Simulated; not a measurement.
# TlBi2: other elements on the same sites, part 2 of 3

The structure type of TlBi2 is kept and its elements are changed: Bi → P, Tl → B; Bi → N, Tl → Ga. Wanted are volume, gap and formation energy of each.

DFT PBE, scalar-relativistic, plane waves, PAW.

## Step 5: Full relaxation (BP2)

File input.yaml:

```yaml
crystal:
  lattice:
    - [4.1329432785, 0.0, 0.0]
    - [-2.0664716392, 3.5792338716, 0.0]
    - [0.0, 0.0, 2.3756848438]
  atoms:
    - { symbol: B, position: [0.0, 0.0, 0.0] }
    - { symbol: P, position: [0.6666666667, 0.3333333333, 0.5] }
    - { symbol: P, position: [0.3333333333, 0.6666666667, 0.5] }
basis:
  ecutwfc: 420
kpoints:
  mp_grid: { grid: [12, 12, 18] }
hamiltonian:
  xc: pbe
scf:
  occupations: { method: gaussian, width: 0.1 }
output:
  forces: true
  stress: true
  eigenvalues: true
relax:
  adjacent_minimum: "off"
  f_tol: 0.01
  max_steps: 60
  cell: { stress_tol: 0.1 }
```

The program printed:

```text
Warning: RAYON_NUM_THREADS=1 ignored (pool sized by the plan → 1); use --threads N
[... 9 set-up lines as earlier in the session ...]
Crystal: 3 atoms, lattice volume = 35.143 Å³
Basis set: ecut = 420 eV, 655 PW (Γ), exchange–correlation on 60×60×32 points (8 copies of the dense FFT grid, shifted against one another)
Bands: 11, of which v1, the nominal top of the filled ones, is band 7 counted from 1 (6 counted from 0)
[... 1 set-up line as earlier in the session ...]
Space group: P6/mmm (ITA 191), of the structure as read, at distance tolerance 3.3e-5 Å
k-points: 190 of 2592
[... 8 set-up lines as earlier in the session ...]
SCF iter   1: F=—  HF=-1663.475053 eV  |F-HF|=—  |Δ(HF+E_count)|=         —  Δρ=4.40e-3  dr2=7.94e-3  ethr=1.77e-3  ⟨swp⟩=5.3  Hψ=14446  notcnv=0
preconditioner: auto → none  [metal: Δε(μ)=0.004 eV  Ē_g=10.174 eV  σ=0.100 eV  W_gap=0.02  n_scr=6 (ndim 8)  ℏωp=22.6 eV  f_vac=0.000  D(μ)=1.06/eV (n_scr^D=6)  sad-step TF]
SCF iter   2: F=—  HF=-1663.474706 eV  |F-HF|=—  |Δ(HF+E_count)|=   3.47e-4  Δρ=2.87e-3  dr2=4.12e-3  ethr=6.10e-5  ⟨swp⟩=1.2  Hψ=3651  notcnv=0
SCF iter   3: F=—  HF=-1663.474132 eV  |F-HF|=—  |Δ(HF+E_count)|=   5.74e-4  Δρ=3.49e-4  dr2=2.64e-5  ethr=3.17e-5  ⟨swp⟩=2.4  Hψ=2901  notcnv=0
SCF iter   4: F=—  HF=-1663.474145 eV  |F-HF|=—  |Δ(HF+E_count)|=   1.30e-5  Δρ=6.27e-5  dr2=4.39e-7  ethr=2.03e-7  ⟨swp⟩=2.2  Hψ=3228  notcnv=0
iter 5 did not close the SCF: its close was put off for the readings that it lacked (scf_convergence_deferred on its scf_iter line)
SCF iter   5: F=-1663.474146 eV  HF=-1663.474146 eV  |F-HF|=5.89e-9  |Δ(HF+E_count)|=   7.48e-7  Δρ=5.18e-6  dr2=2.72e-9  ethr=3.37e-9  ⟨swp⟩=2.6  Hψ=3297  notcnv=0
SCF iter   6: F=-1663.474146 eV  HF=-1663.474146 eV  |F-HF|=3.57e-11  |Δ(HF+E_count)|=   6.19e-9  Δρ=5.18e-7  dr2=4.82e-11  ethr=2.09e-11  ⟨swp⟩=2.9  Hψ=7946  notcnv=0
the search or the solves at the SCF's close seem to have found levels that the self-consistency loop had missed (the run counts 1). By its estimate they hold under 1e-12 electrons; where the run keeps them, the occupations were computed again with them
SCF 1 converged in 6 iterations: F = -1663.474146 eV  dr2 = 4.82e-11
relax step   1: F+E_penalty+E_count = -1663.47414558 eV  Δ(F+E_penalty+E_count) = +0.000e0 eV  max|allowed force component| = 1.110e-16 eV/Å  Δτ_max = 0.0000 Å  P = +0.989 GPa  Ω = 35.143 Å³  (6 SCF iters, dr2 threshold 1.00e-7 eV, accepted)
Crystal: 3 atoms, lattice volume = 35.352 Å³
Basis set: ecut = 420 eV, 661 PW (Γ), exchange–correlation on 60×60×32 points (8 copies of the dense FFT grid, shifted against one another)
[... 2 set-up lines as earlier in the session ...]
iter 1 solved again at ethr=9.71e-7 eV; its pass at ethr=3.10e-3 eV (dr2=1.26e-4 eV) is discarded
SCF iter   1: F=—  HF=-1663.480139 eV  |F-HF|=—  |Δ(HF+E_count)|=         —  Δρ=8.02e-4  dr2=1.80e-4  ethr=9.71e-7  ⟨swp⟩=2.3  Hψ=16479  notcnv=0
preconditioner: auto → none  [metal: Δε(μ)=0.008 eV  Ē_g=10.129 eV  σ=0.100 eV  W_gap=0.04  n_scr=6 (ndim 8)  ℏωp=22.5 eV  f_vac=0.000  D(μ)=1.19/eV (n_scr^D=6)]
SCF iter   2: F=—  HF=-1663.480091 eV  |F-HF|=—  |Δ(HF+E_count)|=   4.75e-5  Δρ=3.20e-4  dr2=2.69e-5  ethr=9.71e-7  ⟨swp⟩=1.5  Hψ=2602  notcnv=0
iter 3 did not close the SCF: its close was put off for the readings that it lacked (scf_convergence_deferred on its scf_iter line)
SCF iter   3: F=-1663.480084 eV  HF=-1663.480084 eV  |F-HF|=1.21e-10  |Δ(HF+E_count)|=   7.58e-6  Δρ=2.42e-5  dr2=1.10e-7  ethr=2.07e-7  ⟨swp⟩=1.7  Hψ=2881  notcnv=0
iter 4 did not close the SCF: its close was put off for the readings that it lacked (scf_convergence_deferred on its scf_iter line)
SCF iter   4: F=-1663.480084 eV  HF=-1663.480084 eV  |F-HF|=2.36e-11  |Δ(HF+E_count)|=   1.09e-8  Δρ=2.98e-6  dr2=1.71e-9  ethr=8.43e-10  ⟨swp⟩=2.3  Hψ=3032  notcnv=0
iter 5 did not close the SCF: its close was put off for the readings that it lacked (scf_convergence_deferred on its scf_iter line)
SCF iter   5: F=-1663.480084 eV  HF=-1663.480084 eV  |F-HF|=1.18e-11  |Δ(HF+E_count)|=  4.34e-10  Δρ=4.63e-7  dr2=3.19e-11  ethr=1.31e-11  ⟨swp⟩=2.2  Hψ=3349  notcnv=0
SCF iter   6: F=-1663.480084 eV  HF=-1663.480084 eV  |F-HF|=2.05e-12  |Δ(HF+E_count)|=  1.55e-11  Δρ=3.01e-8  dr2=2.08e-13  ethr=1.00e-12  ⟨swp⟩=1.3  Hψ=5960  notcnv=0
SCF 2 converged in 6 iterations: F = -1663.480084 eV  dr2 = 2.08e-13
relax step   2: F+E_penalty+E_count = -1663.48008351 eV  Δ(F+E_penalty+E_count) = -5.938e-3 eV  max|allowed force component| = 2.961e-16 eV/Å  Δτ_max = 0.0000 Å  P = +0.507 GPa  Ω = 35.352 Å³  energy of the carried Pulay correction = -7.561e-5 eV  (6 SCF iters, dr2 threshold 3.00e-7 eV, accepted)
Crystal: 3 atoms, lattice volume = 35.509 Å³
Basis set: ecut = 420 eV, 673 PW (Γ), exchange–correlation on 60×60×32 points (8 copies of the dense FFT grid, shifted against one another)
iter 1 solved again at ethr=2.02e-5 eV; its pass at ethr=3.10e-3 eV (dr2=2.63e-3 eV) is discarded
SCF iter   1: F=—  HF=-1663.481655 eV  |F-HF|=—  |Δ(HF+E_count)|=         —  Δρ=3.11e-3  dr2=2.80e-3  ethr=2.02e-5  ⟨swp⟩=1.0  Hψ=16791  notcnv=0
preconditioner: auto → none  [metal: Δε(μ)=0.004 eV  Ē_g=10.139 eV  σ=0.100 eV  W_gap=0.02  n_scr=6 (ndim 8)  ℏωp=22.5 eV  f_vac=0.000  D(μ)=1.13/eV (n_scr^D=6)]
SCF iter   2: F=—  HF=-1663.480836 eV  |F-HF|=—  |Δ(HF+E_count)|=   8.19e-4  Δρ=1.23e-3  dr2=4.14e-4  ethr=2.02e-5  ⟨swp⟩=1.0  Hψ=2090  notcnv=0
SCF iter   3: F=—  HF=-1663.480712 eV  |F-HF|=—  |Δ(HF+E_count)|=   1.25e-4  Δρ=7.67e-5  dr2=1.40e-6  ethr=3.18e-6  ⟨swp⟩=2.0  Hψ=3312  notcnv=0
SCF iter   4: F=—  HF=-1663.480712 eV  |F-HF|=—  |Δ(HF+E_count)|=   1.74e-7  Δρ=1.08e-5  dr2=3.00e-8  ethr=1.08e-8  ⟨swp⟩=2.6  Hψ=3296  notcnv=0
iter 5 did not close the SCF: its close was put off for the readings that it lacked (scf_convergence_deferred on its scf_iter line)
SCF iter   5: F=-1663.480712 eV  HF=-1663.480712 eV  |F-HF|=7.70e-10  |Δ(HF+E_count)|=   2.54e-9  Δρ=2.87e-6  dr2=1.03e-9  ethr=2.31e-10  ⟨swp⟩=2.2  Hψ=3205  notcnv=0
SCF iter   6: F=-1663.480712 eV  HF=-1663.480712 eV  |F-HF|=5.23e-12  |Δ(HF+E_count)|=  8.57e-10  Δρ=1.71e-7  dr2=1.06e-11  ethr=7.90e-12  ⟨swp⟩=1.3  Hψ=7014  notcnv=0
SCF 3 converged in 6 iterations: F = -1663.480712 eV  dr2 = 1.06e-11
relax step   3: F+E_penalty+E_count = -1663.48071185 eV  Δ(F+E_penalty+E_count) = -6.283e-4 eV  max|allowed force component| = 3.392e-17 eV/Å  Δτ_max = 0.0000 Å  P = +0.559 GPa  Ω = 35.509 Å³  energy of the carried Pulay correction = -1.125e-4 eV  (6 SCF iters, dr2 threshold 3.00e-7 eV, accepted)
Crystal: 3 atoms, lattice volume = 35.614 Å³
iter 1 solved again at ethr=7.99e-6 eV; its pass at ethr=3.10e-3 eV (dr2=1.04e-3 eV) is discarded
SCF iter   1: F=—  HF=-1663.485536 eV  |F-HF|=—  |Δ(HF+E_count)|=         —  Δρ=1.89e-3  dr2=1.02e-3  ethr=7.99e-6  ⟨swp⟩=1.1  Hψ=16447  notcnv=0
preconditioner: auto → none  [metal: Δε(μ)=0.002 eV  Ē_g=10.092 eV  σ=0.100 eV  W_gap=0.01  n_scr=6 (ndim 8)  ℏωp=22.4 eV  f_vac=0.000  D(μ)=1.23/eV (n_scr^D=6)]
SCF iter   2: F=—  HF=-1663.485237 eV  |F-HF|=—  |Δ(HF+E_count)|=   2.99e-4  Δρ=7.45e-4  dr2=1.50e-4  ethr=7.82e-6  ⟨swp⟩=1.0  Hψ=2090  notcnv=0
SCF iter   3: F=—  HF=-1663.485193 eV  |F-HF|=—  |Δ(HF+E_count)|=   4.39e-5  Δρ=4.63e-5  dr2=4.55e-7  ethr=1.16e-6  ⟨swp⟩=2.0  Hψ=3303  notcnv=0
iter 4 did not close the SCF: its close was put off for the readings that it lacked (scf_convergence_deferred on its scf_iter line)
SCF iter   4: F=-1663.485193 eV  HF=-1663.485193 eV  |F-HF|=1.37e-9  |Δ(HF+E_count)|=   5.30e-8  Δρ=5.16e-6  dr2=6.11e-9  ethr=3.50e-9  ⟨swp⟩=2.5  Hψ=3393  notcnv=0
iter 5 did not close the SCF: its close was put off for the readings that it lacked (scf_convergence_deferred on its scf_iter line)
SCF iter   5: F=-1663.485193 eV  HF=-1663.485193 eV  |F-HF|=6.59e-12  |Δ(HF+E_count)|=  4.27e-10  Δρ=8.10e-7  dr2=1.44e-10  ethr=4.70e-11  ⟨swp⟩=2.4  Hψ=3386  notcnv=0
SCF iter   6: F=-1663.485193 eV  HF=-1663.485193 eV  |F-HF|=9.09e-13  |Δ(HF+E_count)|=  2.36e-11  Δρ=1.33e-7  dr2=3.58e-12  ethr=1.11e-12  ⟨swp⟩=1.4  Hψ=7483  notcnv=0
the search or the solves at the SCF's close seem to have found levels that the self-consistency loop had missed (the run counts 1). By its estimate they hold under 1e-12 electrons; where the run keeps them, the occupations were computed again with them
SCF 4 converged in 6 iterations: F = -1663.485193 eV  dr2 = 3.58e-12
relax step   4: F+E_penalty+E_count = -1663.48519291 eV  Δ(F+E_penalty+E_count) = -4.481e-3 eV  max|allowed force component| = 1.419e-16 eV/Å  Δτ_max = 0.0000 Å  P = -0.008 GPa  Ω = 35.614 Å³  energy of the carried Pulay correction = -1.674e-4 eV  (6 SCF iters, dr2 threshold 3.00e-7 eV, accepted)
Crystal: 3 atoms, lattice volume = 35.569 Å³
iter 1 solved again at ethr=4.04e-7 eV; its pass at ethr=3.10e-3 eV (dr2=5.25e-5 eV) is discarded
SCF iter   1: F=—  HF=-1663.485560 eV  |F-HF|=—  |Δ(HF+E_count)|=         —  Δρ=5.14e-4  dr2=7.53e-5  ethr=4.04e-7  ⟨swp⟩=2.1  Hψ=15960  notcnv=0
preconditioner: auto → none  [metal: Δε(μ)=0.007 eV  Ē_g=10.107 eV  σ=0.100 eV  W_gap=0.04  n_scr=6 (ndim 8)  ℏωp=22.4 eV  f_vac=0.000  D(μ)=1.22/eV (n_scr^D=6)]
SCF iter   2: F=—  HF=-1663.485539 eV  |F-HF|=—  |Δ(HF+E_count)|=   2.16e-5  Δρ=2.00e-4  dr2=1.08e-5  ethr=4.04e-7  ⟨swp⟩=1.8  Hψ=2960  notcnv=0
iter 3 did not close the SCF: its close was put off for the readings that it lacked (scf_convergence_deferred on its scf_iter line)
SCF iter   3: F=-1663.485535 eV  HF=-1663.485535 eV  |F-HF|=3.27e-10  |Δ(HF+E_count)|=   3.26e-6  Δρ=1.33e-5  dr2=3.52e-8  ethr=8.34e-8  ⟨swp⟩=1.9  Hψ=3156  notcnv=0
iter 4 did not close the SCF: its close was put off for the readings that it lacked (scf_convergence_deferred on its scf_iter line)
SCF iter   4: F=-1663.485535 eV  HF=-1663.485535 eV  |F-HF|=1.68e-10  |Δ(HF+E_count)|=   5.75e-9  Δρ=1.40e-6  dr2=2.71e-10  ethr=2.70e-10  ⟨swp⟩=1.9  Hψ=2726  notcnv=0
iter 5 did not close the SCF: its close was put off for the readings that it lacked (scf_convergence_deferred on its scf_iter line)
SCF iter   5: F=-1663.485535 eV  HF=-1663.485535 eV  |F-HF|=1.14e-12  |Δ(HF+E_count)|=  1.79e-10  Δρ=1.79e-7  dr2=6.12e-12  ethr=2.08e-12  ⟨swp⟩=2.4  Hψ=3401  notcnv=0
SCF iter   6: F=-1663.485535 eV  HF=-1663.485535 eV  |F-HF|=6.82e-13  |Δ(HF+E_count)|=  3.41e-12  Δρ=1.64e-8  dr2=7.89e-14  ethr=1.00e-12  ⟨swp⟩=1.1  Hψ=5266  notcnv=0
SCF 5 converged in 6 iterations: F = -1663.485535 eV  dr2 = 7.89e-14
relax step   5: F+E_penalty+E_count = -1663.48553544 eV  Δ(F+E_penalty+E_count) = -3.425e-4 eV  max|allowed force component| = 1.850e-17 eV/Å  Δτ_max = 0.0000 Å  P = +0.169 GPa  Ω = 35.569 Å³  energy of the carried Pulay correction = -1.462e-4 eV  (6 SCF iters, dr2 threshold 3.00e-7 eV, accepted)
Crystal: 3 atoms, lattice volume = 35.627 Å³
iter 1 solved again at ethr=3.37e-8 eV; its pass at ethr=3.10e-3 eV (dr2=4.38e-6 eV) is discarded
SCF iter   1: F=—  HF=-1663.485562 eV  |F-HF|=—  |Δ(HF+E_count)|=         —  Δρ=1.32e-4  dr2=5.33e-6  ethr=3.37e-8  ⟨swp⟩=2.0  Hψ=15871  notcnv=0
preconditioner: auto → none  [metal: Δε(μ)=0.019 eV  Ē_g=10.095 eV  σ=0.100 eV  W_gap=0.11  n_scr=6 (ndim 8)  ℏωp=22.4 eV  f_vac=0.000  D(μ)=1.22/eV (n_scr^D=6)]
SCF iter   2: F=—  HF=-1663.485561 eV  |F-HF|=—  |Δ(HF+E_count)|=   5.47e-7  Δρ=5.36e-5  dr2=7.29e-7  ethr=3.37e-8  ⟨swp⟩=1.2  Hψ=2208  notcnv=0
iter 3 did not close the SCF: its close was put off for the readings that it lacked (scf_convergence_deferred on its scf_iter line)
SCF iter   3: F=-1663.485561 eV  HF=-1663.485561 eV  |F-HF|=1.34e-10  |Δ(HF+E_count)|=   1.94e-7  Δρ=5.30e-6  dr2=4.83e-9  ethr=5.61e-9  ⟨swp⟩=1.6  Hψ=2500  notcnv=0
iter 4 did not close the SCF: its close was put off for the readings that it lacked (scf_convergence_deferred on its scf_iter line)
SCF iter   4: F=-1663.485561 eV  HF=-1663.485561 eV  |F-HF|=2.86e-11  |Δ(HF+E_count)|=  1.61e-10  Δρ=4.16e-7  dr2=6.21e-11  ethr=3.72e-11  ⟨swp⟩=2.0  Hψ=2923  notcnv=0
iter 5 did not close the SCF: its close was put off for the readings that it lacked (scf_convergence_deferred on its scf_iter line)
SCF iter   5: F=-1663.485561 eV  HF=-1663.485561 eV  |F-HF|=2.27e-13  |Δ(HF+E_count)|=  5.91e-12  Δρ=5.10e-8  dr2=5.21e-13  ethr=1.00e-12  ⟨swp⟩=1.5  Hψ=2409  notcnv=0
SCF iter   6: F=-1663.485561 eV  HF=-1663.485561 eV  |F-HF|=6.82e-13  |Δ(HF+E_count)|=    0.00e0  Δρ=8.25e-9  dr2=1.90e-14  ethr=1.00e-12  ⟨swp⟩=1.1  Hψ=5159  notcnv=0
SCF 6 converged in 6 iterations: F = -1663.485561 eV  dr2 = 1.90e-14
relax step   6: F+E_penalty+E_count = -1663.48556095 eV  Δ(F+E_penalty+E_count) = -2.552e-5 eV  max|allowed force component| = 1.850e-17 eV/Å  Δτ_max = 0.0000 Å  P = +0.013 GPa  Ω = 35.627 Å³  energy of the carried Pulay correction = -1.694e-4 eV  (6 SCF iters, dr2 threshold 3.00e-7 eV, accepted)
[... 1 set-up line as earlier in the session ...]
iter 1 solved again at ethr=3.06e-8 eV; its pass at ethr=3.10e-3 eV (dr2=3.98e-6 eV) is discarded
SCF iter   1: F=—  HF=-1663.485787 eV  |F-HF|=—  |Δ(HF+E_count)|=         —  Δρ=2.80e-5  dr2=2.64e-8  ethr=3.06e-8  ⟨swp⟩=3.2  Hψ=20804  notcnv=0
preconditioner: auto → none  [metal: Δε(μ)=0.018 eV  Ē_g=10.094 eV  σ=0.100 eV  W_gap=0.10  n_scr=6 (ndim 8)  ℏωp=22.4 eV  f_vac=0.000  D(μ)=1.22/eV (n_scr^D=6)]
SCF iter   2: F=—  HF=-1663.485788 eV  |F-HF|=—  |Δ(HF+E_count)|=   1.04e-6  Δρ=1.43e-5  dr2=6.55e-9  ethr=2.03e-10  ⟨swp⟩=2.2  Hψ=3292  notcnv=0
SCF iter   3: F=—  HF=-1663.485788 eV  |F-HF|=—  |Δ(HF+E_count)|=   7.13e-8  Δρ=9.44e-7  dr2=1.93e-10  ethr=5.04e-11  ⟨swp⟩=2.0  Hψ=3354  notcnv=0
iter 4 did not close the SCF: its close was put off for the readings that it lacked (scf_convergence_deferred on its scf_iter line)
SCF iter   4: F=-1663.485788 eV  HF=-1663.485788 eV  |F-HF|=9.09e-13  |Δ(HF+E_count)|=  1.26e-10  Δρ=2.01e-7  dr2=8.41e-12  ethr=1.48e-12  ⟨swp⟩=2.4  Hψ=3342  notcnv=0
iter 5 did not close the SCF: its close was put off for the readings that it lacked (scf_convergence_deferred on its scf_iter line)
SCF iter   5: F=-1663.485788 eV  HF=-1663.485788 eV  |F-HF|=6.82e-13  |Δ(HF+E_count)|=    0.00e0  Δρ=3.23e-8  dr2=3.65e-13  ethr=1.00e-12  ⟨swp⟩=1.0  Hψ=2090  notcnv=0
iter 6 did not close the SCF: its close was put off for the readings that it lacked (scf_convergence_deferred on its scf_iter line)
SCF iter   6: F=-1663.485788 eV  HF=-1663.485788 eV  |F-HF|=4.55e-13  |Δ(HF+E_count)|=  2.27e-13  Δρ=6.77e-9  dr2=1.29e-14  ethr=1.00e-12  ⟨swp⟩=1.0  Hψ=2090  notcnv=0
iter 7 did not close the SCF: its close was put off for the readings that it lacked (scf_convergence_deferred on its scf_iter line)
SCF iter   7: F=-1663.485788 eV  HF=-1663.485788 eV  |F-HF|=4.55e-13  |Δ(HF+E_count)|=  4.55e-13  Δρ=1.50e-9  dr2=8.83e-16  ethr=1.00e-12  ⟨swp⟩=1.0  Hψ=2090  notcnv=0
SCF iter   8: F=-1663.485788 eV  HF=-1663.485788 eV  |F-HF|=0.00e0  |Δ(HF+E_count)|=  2.27e-13  Δρ=2.87e-10  dr2=2.45e-17  ethr=1.00e-12  ⟨swp⟩=1.1  Hψ=5301  notcnv=0
SCF 7 converged in 8 iterations: F = -1663.485788 eV  dr2 = 2.45e-17
relax step   7: F+E_penalty+E_count = -1663.48578847 eV  Δ(F+E_penalty+E_count) = -2.275e-4 eV  max|allowed force component| = 4.318e-17 eV/Å  Δτ_max = 0.0000 Å  P = +0.025 GPa  Ω = 35.627 Å³  stress off target by 4.48e-2 GPa  SCF on the basis re-selected at this cell (its energy is not comparable with the rows above)  (8 SCF iters)
basis re-selected at this cell: Δ(F+E_penalty+E_count) = -2.275e-4 eV, ΔP = +0.013 GPa vs the last step (what re-selecting the basis moved, of the pressure what is left beyond the Pulay correction that the steps carried, after the strain that the cell walked since its last selection, with what the two solves' SCF thresholds leave and, on support functions, any second-order correction that the steps lacked; it is no measure of the basis error at this ecutwfc). This SCF's stress stands 4.48e-2 GPa from its target on what of the cell is left free (relax.cell.stress_tol is 1.00e-1 GPa) and its largest allowed force component is 4.32e-17 eV/Å (relax.f_tol is 1.00e-2 eV/Å): within both
SCF converged after 8 iterations
Free energy (F): -1663.485788 eV
Harris-Foulkes:  -1663.485788 eV  (|F-HF|=0.00e0)
Internal energy: -1663.479701 eV  (E = F + TS)
E sigma→0 (E₀):  -1663.482745 eV
Entropy (-TS):   -0.006088 eV (-2.029 meV/atom)
Fermi energy:    11.432956 eV
--- Per-component energies (eV) ---
  E_band       = 62.383165
  E_kinetic    = 182.929559
  E_local      = -42.573683  (includes V_loc(G=0)·N_el)
  E_nonlocal   = 80.693967
  E_hartree    = 8.831666
  E_xc         = -154.440447
  E_vxc        = -159.150008  (∫ρ·V_xc dr)
  E_paw        = -1216.596486  (= ΣΔE_a)
  E_vpaw       = -17.180009  (= ΣTr[D̂ρ^β])
  E_aug_tail   = 0.000006  (compensation charges beyond the density's cutoff)
  E_ewald      = -522.324283
  E_smearing   = -0.006088  (= −TS)
  E_closure    = 0.000000  (closes the sum)
  Σ components = -1663.485788   (vs F -1663.485788, Δ=0.00e0)
--- Forces (eV/Å), atoms counted from 1 ---
  atom   1  B     -0.00000000    -0.00000000     0.00000000
  atom   2  P      0.00000000    -0.00000000     0.00000000
  atom   3  P      0.00000000     0.00000000     0.00000000
  max |Σ_I F_I| component: 3.70e-17 eV/Å
--- Stress (GPa, compression-positive) ---
        0.044792      -0.000000      -0.000000
        0.000000       0.044792       0.000000
       -0.000000       0.000000      -0.013168
  P = ⅓ Tr σ = 0.0255 GPa (0.255 kbar)
--- Band table (eV; the first three rows and the last of 190) ---
  k-point 0: bands = ["-5.5195", "2.3409", "5.0522", "5.0522", "6.3286", "6.7131", "6.7131", "17.0650", "19.4512", "19.4512", "19.5715"]
  k-point 1: bands = ["-5.4415", "2.4179", "5.1225", "5.1225", "6.3890", "6.7899", "6.7899", "15.7589", "19.4382", "19.4382", "20.1496"]
  k-point 2: bands = ["-5.2077", "2.6485", "5.3320", "5.3320", "6.5697", "7.0199", "7.0199", "13.6755", "19.3737", "19.3737", "19.6112"]
  k-point 189: bands = ["2.6772", "2.6772", "4.2727", "4.2727", "5.2526", "7.3859", "11.9533", "14.0238", "14.0238", "14.4228", "14.4228"]
--- Relaxed structure (6 steps of the walk, 6 accepted, 1 SCFs on fresh bases) ---
  F+E_penalty+E_count = -1663.48578847 eV   max|allowed force component| = 4.318e-17 eV/Å   (the final SCF, on the basis selected at the relaxed cell)
  cell:  # Å, volume = 35.6270 Å³
    - [4.187258747310505, -2.9246890423139386e-11, 1.3081927953477917e-32]
    - [-2.093629373629924, 3.6262724474041264, -8.855925611085366e-33]
    - [7.566272418231565e-33, -1.6762203511159155e-33, 2.3463271520637083]
  atoms:
    - { symbol: B, position: [4.8040884397207645e-34, 7.024990902638957e-35, -1.35114017712512e-35] }
    - { symbol: P, position: [0.6666666666666667, 0.33333333333333337, 0.49999999999999994] }
    - { symbol: P, position: [0.33333333333333337, 0.6666666666666666, 0.49999999999999994] }
```

Wall time 9.9 s (1 thread of an x86-64 CPU, shared host); peak memory 0.41 GiB.

The steps of the relaxation:

| step | E - E(step 1) (eV/cell) | largest force component (eV/Å) | pressure (GPa) | volume (Å³) |
| --- | --- | --- | --- | --- |
| 1 | 0.0000 | 0.0000 | 0.99 | 35.14 |
| 2 | -0.0059 | 0.0000 | 0.51 | 35.35 |
| 3 | -0.0066 | 0.0000 | 0.56 | 35.51 |
| 4 | -0.0110 | 0.0000 | -0.01 | 35.61 |
| 5 | -0.0114 | 0.0000 | 0.17 | 35.57 |
| 6 | -0.0114 | 0.0000 | 0.01 | 35.63 |
| 7 | -0.0116 | 0.0000 | 0.03 | 35.63 |

Step 1 is the start. Step 7 repeats the geometry before it on a plane-wave basis chosen anew for that cell, so its energy need not be comparable with the rows above.

|  | before | after | change |
| --- | --- | --- | --- |
| a (Å) | 4.133 | 4.187 | +1.3 % |
| b (Å) | 4.133 | 4.187 | +1.3 % |
| c (Å) | 2.376 | 2.346 | -1.2 % |
| volume (Å³/atom) | 11.71 | 11.88 | +1.4 % |
| shortest distance (Å) | 2.376 | 2.346 | -1.2 % |
| space group (0.01 Å) | P6/mmm | P6/mmm | same |

Forces and stress were held to the start's 24 operations: a distortion of lower symmetry was not tested.

## Step 6: The substitution Bi → N, Tl → Ga

GaN2 starts from the relaxed positions of TlBi2, with all lengths scaled by 0.715, a guess from tabulated radii.

## Step 7: A first look at the start (GaN2)

File input.yaml:

```yaml
crystal:
  lattice:
    - [4.1196529795, 0.0, 0.0]
    - [-2.0598264897, 3.567724135, 0.0]
    - [0.0, 0.0, 2.4262745804]
  atoms:
    - { symbol: Ga, position: [0.0, 0.0, 0.0] }
    - { symbol: "N", position: [0.6666666667, 0.3333333333, 0.5] }
    - { symbol: "N", position: [0.3333333333, 0.6666666667, 0.5] }
basis:
  ecutwfc: 420
kpoints:
  mp_grid: { grid: [6, 6, 8] }
hamiltonian:
  xc: pbe
scf:
  occupations: { method: gaussian, width: 0.1 }
output:
  forces: true
  stress: true
  eigenvalues: true
```

The program printed, shortened:

```text
Warning: RAYON_NUM_THREADS=1 ignored (pool sized by the plan → 1); use --threads N
[...]
[... 1 set-up line as earlier in the session ...]
Pseudopotential: Ga, paw, valence charge 13, recommended cutoff 420 eV (normal), Ga.paw
Pseudopotential: N, paw, valence charge 5, recommended cutoff 420 eV (normal), N.paw
[... 1 set-up line as earlier in the session ...]
[...]
Crystal: 3 atoms, lattice volume = 35.661 Å³
[...]
  atom   3  N     -0.00000000     0.00000000    -0.00000000
[...]
--- Stress (GPa, compression-positive) ---
      -20.150401      -0.000000       0.000000
       -0.000000     -20.150401       0.000000
        0.000000       0.000000      -9.415361
  P = ⅓ Tr σ = -16.5721 GPa (-165.721 kbar)
--- Band table (eV; the first three rows and the last of 35) ---
  k-point 0: bands = ["-8.2760", "-7.7727", "-7.2404", "-7.2404", "-7.0054", "-7.0054", "-4.1943", "3.2084", "4.0715", "4.0715", "5.6305", "5.6305", "8.9591", "10.1618", "14.4482", "14.4482"]
[...]
```

Run time: 0.47 s. Hardware: 1 thread of an x86-64 CPU, shared host; peak memory 0.34 GiB.

From the probe: pressure -16.6 GPa, largest force 0.00 eV/Å, gap on this mesh none (metal). With stress or forces this large, a rough relaxation on a coarse mesh goes ahead of the careful one.

(Part 2 of 3 ends here.)
